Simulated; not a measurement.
# Ta3In2Se6: one candidate structure, part 4 of 4

Where does Ta3In2Se6 go from the start given, structure listed in a database for this formula (P-6m2, No. 187)?

DFT PBEsol, scalar-relativistic, plane waves, PAW. The steps go on from the part before.

## 6. Second relaxation

File input.yaml:

```yaml
crystal:
  lattice:
    - [3.4314727593, 0.0, 0.0]
    - [-1.7157363796, 2.971742582, 0.0]
    - [0.0, 0.0, 23.8148567642]
  atoms:
    - { symbol: Ta, position: [0.0, 0.0, 0.0] }
    - { symbol: Ta, position: [0.0, 0.0, 0.6461325188] }
    - { symbol: Ta, position: [0.0, 0.0, 0.3538674812] }
    - { symbol: In, position: [0.0, 0.0, 0.1790857626] }
    - { symbol: In, position: [0.0, 0.0, 0.8209142374] }
    - { symbol: Se, position: [0.6666666667, 0.3333333333, 0.069985637] }
    - { symbol: Se, position: [0.6666666667, 0.3333333333, 0.7165083284] }
    - { symbol: Se, position: [0.6666666667, 0.3333333333, 0.4230990425] }
    - { symbol: Se, position: [0.6666666667, 0.3333333333, 0.930014363] }
    - { symbol: Se, position: [0.6666666667, 0.3333333333, 0.5769009575] }
    - { symbol: Se, position: [0.6666666667, 0.3333333333, 0.2834916716] }
basis:
  ecutwfc: 420
kpoints:
  mp_grid: { grid: [12, 12, 2] }
hamiltonian:
  xc: pbesol
scf:
  occupations: { method: gaussian, width: 0.1 }
output:
  forces: true
  stress: true
  eigenvalues: true
relax:
  adjacent_minimum: "off"
  f_tol: 0.01
  max_steps: 80
  cell: { stress_tol: 0.05 }
```

Launch:

```console
$ dft run input.yaml --threads 1 --pin off --max-ram 2560MiB --backend cpu --events-out ev --progress --plain --runs-dir out
```

The log of the run:

```text
Warning: RAYON_NUM_THREADS=1 ignored (pool sized by the plan → 1); use --threads N
Engine: dft, aarch64-unknown-linux-gnu
Pseudopotentials: kind: paw
Pseudopotential: Ta, paw, valence charge 13, recommended cutoff 420 eV (normal), Ta.paw
Pseudopotential: In, paw, valence charge 13, recommended cutoff 420 eV (normal), In.paw
Pseudopotential: Se, paw, valence charge 16, recommended cutoff 420 eV (normal), Se.paw
Functional definition: PBEsol
  exchange = pbesol_x
  correlation = pbesol_c
Crystal: 11 atoms, lattice volume = 242.851 Å³
Basis set: ecut = 420 eV, 4735 PW (Γ), exchange–correlation on 48×48×320 points (8 copies of the dense FFT grid, shifted against one another)
Bands: 97, of which v1, the nominal top of the filled ones, is band 81 counted from 1 (80 counted from 0)
Symmetry: 12 space group operations
Space group: P-6m2 (ITA 187), of the structure as read, at distance tolerance 6.2e-5 Å
k-points: 38 of 288 (time reversal used)
Non-local potential: Ta, projectors of the file, l = 0: 3, l = 1: 2, l = 2: 2, l = 3: 1
Non-local potential: In, projectors of the file, l = 0: 2, l = 1: 2, l = 2: 2, l = 3: 2
Non-local potential: Se, projectors of the file, l = 0: 2, l = 1: 2, l = 2: 3, l = 3: 1
PAW form: soft (Blöchl's): semilocal exchange-correlation on the pseudo side does not see the compensation charge
PAW frozen core: Ta, regenerated for the run's functional, and the local potential with it (the file was generated under x = pbe(κ = 0.804, μ = 0.2195149727645171), c = pbe(β = 0.06672455060314922))
PAW frozen core: In, regenerated for the run's functional, and the local potential with it (the file was generated under x = pbe(κ = 0.804, μ = 0.2195149727645171), c = pbe(β = 0.06672455060314922))
PAW frozen core: Se, regenerated for the run's functional, and the local potential with it (the file was generated under x = pbe(κ = 0.804, μ = 0.2195149727645171), c = pbe(β = 0.06672455060314922))
PAW one-centre angular grid: Ta, 590 points (default); XC on 64 Gauss nodes
PAW one-centre angular grid: In, 590 points (default); XC on 64 Gauss nodes
PAW one-centre angular grid: Se, 590 points (default); XC on 64 Gauss nodes
Initial density: superposition of atomic densities (neutral atoms: chi_scale 0, normalization atom), corrected by the library's trained network
Initial wavefunctions: pseudopotential atomic-orbital guess
Functional: x = pbesol(κ = 0.804, μ = 0.12345679012345678), c = pbesol(β = 0.046)
SCF iter   1: F=—  HF=-73023.467489 eV  |F-HF|=—  |Δ(HF+E_count)|=         —  Δρ=4.49e-3  dr2=4.80e-1  ethr=1.77e-3  ⟨swp⟩=5.4  Hψ=12967  notcnv=0  defer=8
preconditioner: auto → LDOS  [metal: Δε(μ)=0.039 eV  Ē_g=10.726 eV  σ=0.100 eV  W_gap=0.21  n_scr=84 (ndim 8)  ℏωp=20.9 eV  f_vac=0.044  D(μ)=2.94/eV (n_scr^D=10)  β→1.0]
SCF iter   2: F=—  HF=-73023.482175 eV  |F-HF|=—  |Δ(HF+E_count)|=   1.47e-2  Δρ=3.19e-3  dr2=4.20e-1  ethr=2.98e-4  ⟨swp⟩=1.9  Hψ=4399  notcnv=0  defer=275
SCF iter   3: F=—  HF=-73023.459823 eV  |F-HF|=—  |Δ(HF+E_count)|=   2.24e-2  Δρ=9.78e-4  dr2=2.10e-2  ethr=2.61e-4  ⟨swp⟩=2.0  Hψ=3982  notcnv=0  defer=275
SCF iter   4: F=—  HF=-73023.458193 eV  |F-HF|=—  |Δ(HF+E_count)|=   1.63e-3  Δρ=3.00e-4  dr2=6.28e-4  ethr=1.31e-5  ⟨swp⟩=2.0  Hψ=4232  notcnv=0  defer=141
SCF iter   5: F=—  HF=-73023.458191 eV  |F-HF|=—  |Δ(HF+E_count)|=   2.36e-6  Δρ=8.72e-5  dr2=3.38e-5  ethr=3.90e-7  ⟨swp⟩=2.0  Hψ=4587  notcnv=0  defer=141
SCF iter   6: F=—  HF=-73023.458069 eV  |F-HF|=—  |Δ(HF+E_count)|=   1.22e-4  Δρ=3.16e-5  dr2=4.45e-6  ethr=2.10e-8  ⟨swp⟩=2.0  Hψ=4993  notcnv=0  defer=49
SCF iter   7: F=—  HF=-73023.458069 eV  |F-HF|=—  |Δ(HF+E_count)|=   3.01e-7  Δρ=1.15e-5  dr2=2.57e-7  ethr=2.76e-9  ⟨swp⟩=2.0  Hψ=4710  notcnv=0  defer=49
SCF iter   8: F=-73023.458069 eV  HF=-73023.458069 eV  |F-HF|=3.64e-10  |Δ(HF+E_count)|=   9.33e-8  Δρ=3.45e-6  dr2=2.23e-8  ethr=6.21e-11  ⟨swp⟩=9.1  Hψ=14991  notcnv=0
SCF 1 converged in 8 iterations: F = -73023.458069 eV  dr2 = 2.23e-8
relax step   1: F+E_penalty+E_count = -73023.45806898 eV  Δ(F+E_penalty+E_count) = +0.000e0 eV  max|allowed force component| = 4.008e-3 eV/Å  Δτ_max = 0.0000 Å  P = -0.009 GPa  Ω = 242.851 Å³  (8 SCF iters, dr2 threshold 1.00e-7 eV, accepted)
Initial density: handed on by an earlier stage of this run
Initial wavefunctions: pseudopotential atomic-orbital guess (no wavefunctions were taken with the density)
iter 1 solved again at ethr=1.24e-7 eV; its pass at ethr=3.10e-3 eV (dr2=2.00e-4 eV) is discarded
SCF iter   1: F=—  HF=-73023.458189 eV  |F-HF|=—  |Δ(HF+E_count)|=         —  Δρ=3.45e-6  dr2=2.35e-8  ethr=1.24e-7  ⟨swp⟩=3.8  Hψ=22390  notcnv=0
eigensolver tolerance schedule: the retry pair's looser diagonalisation over-reported the residual by 8509.44 of it (diagonalisation noise at 0.52 of the residual, at the tolerance the schedule requests for it); recorded, not acted on — ethr = c·dr2/N_el stays at c = 1.0e-1
preconditioner: auto → LDOS  [metal: Δε(μ)=0.088 eV  Ē_g=10.776 eV  σ=0.100 eV  W_gap=0.46  n_scr=84 (ndim 8)  ℏωp=20.9 eV  f_vac=0.043  D(μ)=2.82/eV (n_scr^D=10)  β→1.0]
SCF iter   2: F=—  HF=-73023.458069 eV  |F-HF|=—  |Δ(HF+E_count)|=   1.20e-4  Δρ=1.29e-6  dr2=1.89e-8  ethr=1.46e-11  ⟨swp⟩=3.2  Hψ=8429  notcnv=0
SCF iter   3: F=—  HF=-73023.458069 eV  |F-HF|=—  |Δ(HF+E_count)|=  5.09e-10  Δρ=8.44e-7  dr2=1.76e-8  ethr=1.17e-11  ⟨swp⟩=2.0  Hψ=5132  notcnv=0
SCF iter   4: F=—  HF=-73023.458069 eV  |F-HF|=—  |Δ(HF+E_count)|=   1.48e-9  Δρ=4.09e-7  dr2=1.17e-9  ethr=1.09e-11  ⟨swp⟩=2.0  Hψ=4172  notcnv=0
SCF iter   5: F=-73023.458069 eV  HF=-73023.458069 eV  |F-HF|=7.28e-11  |Δ(HF+E_count)|=  2.47e-10  Δρ=9.77e-8  dr2=7.86e-11  ethr=1.00e-12  ⟨swp⟩=4.1  Hψ=14683  notcnv=0
SCF 2 converged in 5 iterations: F = -73023.458069 eV  dr2 = 7.86e-11
relax step   2: F+E_penalty+E_count = -73023.45806899 eV  Δ(F+E_penalty+E_count) = -6.374e-9 eV  max|allowed force component| = 4.050e-3 eV/Å  Δτ_max = 0.0000 Å  P = -0.009 GPa  Ω = 242.851 Å³  stress off target by 1.48e-2 GPa  SCF on the basis re-selected at this cell (its energy is not comparable with the rows above)  (5 SCF iters)
basis re-selected at this cell: Δ(F+E_penalty+E_count) = -6.374e-9 eV, ΔP = +0.000 GPa vs the last step (what re-selecting the basis moved, of the pressure what is left beyond the Pulay correction that the steps carried, after the strain that the cell walked since its last selection, with what the two solves' SCF thresholds leave and, on support functions, any second-order correction that the steps lacked; it is no measure of the basis error at this ecutwfc). This SCF's stress stands 1.48e-2 GPa from its target on what of the cell is left free (relax.cell.stress_tol is 5.00e-2 GPa) and its largest allowed force component is 4.05e-3 eV/Å (relax.f_tol is 1.00e-2 eV/Å): within both
SCF converged after 5 iterations
Free energy (F): -73023.458069 eV
Harris-Foulkes:  -73023.458069 eV  (|F-HF|=7.28e-11)
Internal energy: -73023.443949 eV  (E = F + TS)
E sigma→0 (E₀):  -73023.451009 eV
Entropy (-TS):   -0.014120 eV (-1.284 meV/atom)
Fermi energy:    11.596351 eV
--- Per-component energies (eV) ---
  E_band       = -2616.573909
  E_kinetic    = 2299.043285
  E_local      = -19946.862082  (includes V_loc(G=0)·N_el)
  E_nonlocal   = -2769.619990
  E_hartree    = 9419.960145
  E_xc         = -1704.725621
  E_vxc        = -1408.025331  (∫ρ·V_xc dr)
  E_paw        = -44184.494323  (= ΣΔE_a)
  E_vpaw       = 368.972533  (= ΣTr[D̂ρ^β])
  E_aug_tail   = -0.002994  (compensation charges beyond the density's cutoff)
  E_ewald      = -16143.905815
  E_core_change = 7.163447  (= ΣΔE_core)
  E_smearing   = -0.014120  (= −TS)
  E_closure    = 0.000000  (closes the sum)
  Σ components = -73023.458069   (vs F -73023.458069, Δ=0.00e0)
--- Forces (eV/Å), atoms counted from 1 ---
  atom   1  Ta     0.00000000     0.00000000     0.00000000
  atom   2  Ta     0.00000000     0.00000000     0.00404963
  atom   3  Ta     0.00000000     0.00000000    -0.00404963
  atom   4  In    -0.00000000     0.00000000     0.00315675
  atom   5  In    -0.00000000     0.00000000    -0.00315675
  atom   6  Se     0.00000000     0.00000000    -0.00123089
  atom   7  Se     0.00000000     0.00000000     0.00168074
  atom   8  Se     0.00000000     0.00000000     0.00331435
  atom   9  Se     0.00000000     0.00000000     0.00123089
  atom  10  Se     0.00000000     0.00000000    -0.00331435
  atom  11  Se     0.00000000     0.00000000    -0.00168074
  max |Σ_I F_I| component: 2.20e-16 eV/Å
--- Stress (GPa, compression-positive) ---
       -0.005615       0.000000      -0.000000
        0.000000      -0.005615      -0.000000
       -0.000000      -0.000000      -0.014767
  P = ⅓ Tr σ = -0.0087 GPa (-0.087 kbar)
--- Band table (eV; the first three rows and the last of 38) ---
  k-point 0: bands = ["-56.5092", "-56.3514", "-56.3513", "-36.2663", "-36.2663", "-36.2653", "-36.2653", "-36.2644", "-36.2623", "-36.2511", "-36.2511", "-36.2510", "-36.2510", "-36.2307", "-36.2307", "-36.2307", "-36.2307", "-36.2307", "-36.2307", "-36.2104", "-36.2104", "-36.2104", "-36.2104", "-35.6322", "-35.6322", "-35.6321", "-35.6321", "-35.6160", "-35.6160", "-35.6160", "-35.6160", "-35.6082", "-35.6077", "-23.0818", "-22.9367", "-22.9367", "-22.9211", "-22.9211", "-22.7732", "-22.7732", "-22.7731", "-22.7731", "-3.3470", "-3.1768", "-3.1235", "-3.0000", "-3.0000", "-3.0000", "-3.0000", "-2.9344", "-2.9270", "-2.8606", "-2.8606", "-2.8605", "-2.8605", "-2.1841", "-1.7358", "-1.6189", "3.4625", "3.8684", "5.1059", "6.1088", "6.6795", "8.6708", "9.2262", "9.2262", "9.2963", "9.4384", "9.4384", "9.4450", "9.4450", "10.1970", "10.1970", "10.4748", "10.4748", "10.4960", "10.4960", "10.9351", "11.4456", "12.3180", "12.4790", "14.3248", "14.3248", "14.3431", "14.3431", "14.4298", "14.4298", "14.4314", "14.4314", "14.5123", "14.8385", "14.8385", "14.9442", "14.9442", "15.2509", "15.8925", "16.8091"]
  k-point 1: bands = ["-56.5092", "-56.3513", "-56.3513", "-36.2663", "-36.2663", "-36.2653", "-36.2653", "-36.2644", "-36.2623", "-36.2511", "-36.2511", "-36.2510", "-36.2510", "-36.2307", "-36.2307", "-36.2307", "-36.2307", "-36.2307", "-36.2307", "-36.2104", "-36.2104", "-36.2104", "-36.2104", "-35.6322", "-35.6322", "-35.6321", "-35.6321", "-35.6160", "-35.6160", "-35.6160", "-35.6160", "-35.6082", "-35.6077", "-23.0818", "-22.9367", "-22.9367", "-22.9211", "-22.9211", "-22.7731", "-22.7731", "-22.7731", "-22.7731", "-3.3464", "-3.1836", "-3.1144", "-3.0000", "-3.0000", "-3.0000", "-3.0000", "-2.9470", "-2.9171", "-2.8606", "-2.8606", "-2.8605", "-2.8605", "-2.1843", "-1.7348", "-1.6197", "3.4754", "3.8398", "5.2025", "5.8760", "6.9302", "8.3279", "9.2262", "9.2262", "9.4384", "9.4384", "9.4451", "9.4451", "9.8464", "10.1970", "10.1970", "10.3680", "10.4749", "10.4749", "10.4959", "10.4959", "11.9309", "12.0513", "12.5264", "14.3248", "14.3248", "14.3433", "14.3433", "14.4276", "14.4276", "14.4335", "14.4335", "14.5716", "14.8383", "14.8383", "14.9444", "14.9444", "15.0839", "16.0662", "16.6838"]
  k-point 2: bands = ["-56.5086", "-56.3508", "-56.3507", "-36.2664", "-36.2663", "-36.2654", "-36.2653", "-36.2644", "-36.2622", "-36.2511", "-36.2510", "-36.2510", "-36.2508", "-36.2308", "-36.2308", "-36.2307", "-36.2307", "-36.2305", "-36.2305", "-36.2104", "-36.2104", "-36.2102", "-36.2102", "-35.6322", "-35.6321", "-35.6320", "-35.6320", "-35.6161", "-35.6161", "-35.6160", "-35.6160", "-35.6081", "-35.6076", "-23.0785", "-22.9521", "-22.9402", "-22.9179", "-22.9179", "-22.7885", "-22.7885", "-22.7766", "-22.7766", "-3.2767", "-3.1397", "-3.0737", "-3.0048", "-3.0047", "-2.9846", "-2.9846", "-2.9195", "-2.8942", "-2.8628", "-2.8628", "-2.8360", "-2.8287", "-2.1341", "-1.6874", "-1.5709", "3.5784", "3.9689", "5.2256", "6.2086", "6.7751", "8.6118", "8.8556", "9.0771", "9.1024", "9.2318", "9.2940", "9.5016", "9.5079", "9.9367", "10.0263", "10.2284", "10.3140", "10.3373", "10.3423", "10.9936", "11.4768", "12.1380", "12.3553", "13.6556", "13.9478", "14.2551", "14.3204", "14.3428", "14.4545", "14.4567", "14.5175", "14.5450", "14.8138", "14.9146", "15.0150", "15.3462", "15.8070", "16.3879", "17.1762"]
  k-point 37: bands = ["-56.4991", "-56.3413", "-56.3413", "-36.2670", "-36.2667", "-36.2658", "-36.2657", "-36.2631", "-36.2608", "-36.2498", "-36.2497", "-36.2497", "-36.2495", "-36.2314", "-36.2314", "-36.2311", "-36.2311", "-36.2293", "-36.2293", "-36.2090", "-36.2090", "-36.2088", "-36.2088", "-35.6309", "-35.6309", "-35.6305", "-35.6305", "-35.6168", "-35.6167", "-35.6163", "-35.6163", "-35.6068", "-35.6063", "-23.1086", "-23.0773", "-23.0269", "-22.9446", "-22.9446", "-22.9134", "-22.9134", "-22.8664", "-22.8664", "-3.0196", "-3.0192", "-2.9599", "-2.9599", "-2.9216", "-2.9214", "-2.9016", "-2.9016", "-2.8832", "-2.8830", "-1.3704", "-1.2800", "-1.2483", "-1.1924", "-0.6852", "-0.5778", "5.9756", "6.2141", "6.2271", "6.2954", "6.4511", "6.4535", "7.0258", "7.0707", "7.3465", "7.3510", "7.4356", "7.5267", "7.6163", "8.1265", "8.1550", "8.4665", "9.0734", "9.6327", "9.7798", "10.1431", "11.0639", "11.1189", "12.0036", "12.2704", "12.5300", "12.5415", "12.8753", "13.4934", "13.6898", "13.6902", "14.4498", "14.6792", "15.2163", "15.2796", "15.4785", "15.4971", "15.6851", "16.2329", "16.5690"]
--- Relaxed structure (1 steps of the walk, 1 accepted, 1 SCFs on fresh bases) ---
  F+E_penalty+E_count = -73023.45806899 eV   max|allowed force component| = 4.050e-3 eV/Å   (the final SCF, on the basis selected at the relaxed cell)
  cell:  # Å, volume = 242.8509 Å³
    - [3.4314727593299734, -2.886740242734616e-11, 0.0]
    - [-1.7157363796399867, 2.971742581988476, 0.0]
    - [0.0, 0.0, 23.8148567642]
  atoms:
    - { symbol: Ta, position: [5.505238137328654e-18, -6.728624391540329e-17, 0.0] }
    - { symbol: Ta, position: [5.505238137328654e-18, -6.728624391540329e-17, 0.6461325188000001] }
    - { symbol: Ta, position: [5.505238137328654e-18, -6.728624391540329e-17, 0.3538674812] }
    - { symbol: In, position: [5.505238137328654e-18, -6.728624391540329e-17, 0.17908576260000003] }
    - { symbol: In, position: [5.505238137328654e-18, -6.728624391540329e-17, 0.8209142374000001] }
    - { symbol: Se, position: [0.6666666666666667, 0.33333333333333326, 0.06998563700000002] }
    - { symbol: Se, position: [0.6666666666666667, 0.33333333333333326, 0.7165083284000001] }
    - { symbol: Se, position: [0.6666666666666667, 0.33333333333333326, 0.4230990425000001] }
    - { symbol: Se, position: [0.6666666666666667, 0.33333333333333326, 0.9300143630000001] }
    - { symbol: Se, position: [0.6666666666666667, 0.33333333333333326, 0.5769009575000001] }
    - { symbol: Se, position: [0.6666666666666667, 0.33333333333333326, 0.2834916716] }
```

Run time: 3.7 min. Hardware: 1 thread of Arm Neoverse V1, shared host; peak memory 0.9 GiB.

Relaxation path:

```csv
step,energy from step 1 (eV/cell),largest force component (eV/Å),pressure (GPa),volume (Å³)
1,0.0000,0.0040,-0.01,242.85
2,0.0000,0.0040,-0.01,242.85
```

Step 1 is the start. Step 2 repeats the geometry before it on a plane-wave basis chosen anew for that cell, so its energy need not be comparable with the rows above.

|  | before | after | change |
| --- | --- | --- | --- |
| a (Å) | 3.431 | 3.431 | 0.0 % |
| b (Å) | 3.431 | 3.431 | 0.0 % |
| c (Å) | 23.815 | 23.815 | 0.0 % |
| volume (Å³/atom) | 22.08 | 22.08 | 0.0 % |
| shortest distance (Å) | 2.577 | 2.577 | 0.0 % |
| space group (0.01 Å) | P-6m2 | P-6m2 | same |

The run keeps the 12 symmetry operations of the start, so it could not have lowered the symmetry.

## 7. Results

What follows sums up all 4 parts. Changes of volume or cell count from the first structure of part 1.

Formation energies count from the elements, computed with the same settings in runs not shown here.

```
                          quantity                                                                        value
                              cell  a = 3.431 Å, b = 3.431 Å, c = 23.815 Å, α = 90.00°, β = 90.00°, γ = 120.00°
                       space group                                                              P-6m2 (No. 187)
                            volume                                                                22.08 Å³/atom
                   gap on the mesh                                                                 none (metal)
formation energy from the elements                                                               -0.718 eV/atom
```

In words: The space group stayed P-6m2, and from the first guess the volume went from 24.93 to 22.08 Å³/atom. With -0.72 eV/atom it lies under the elements, which doesn't yet make it stable against other compounds of them. Spin-orbit coupling is left out for Ta. The final runs have no spin polarisation, so a magnetic state may lie lower.

The cell is layered and no dispersion term is used, so the spacing and stiffness across the layers are uncertain.
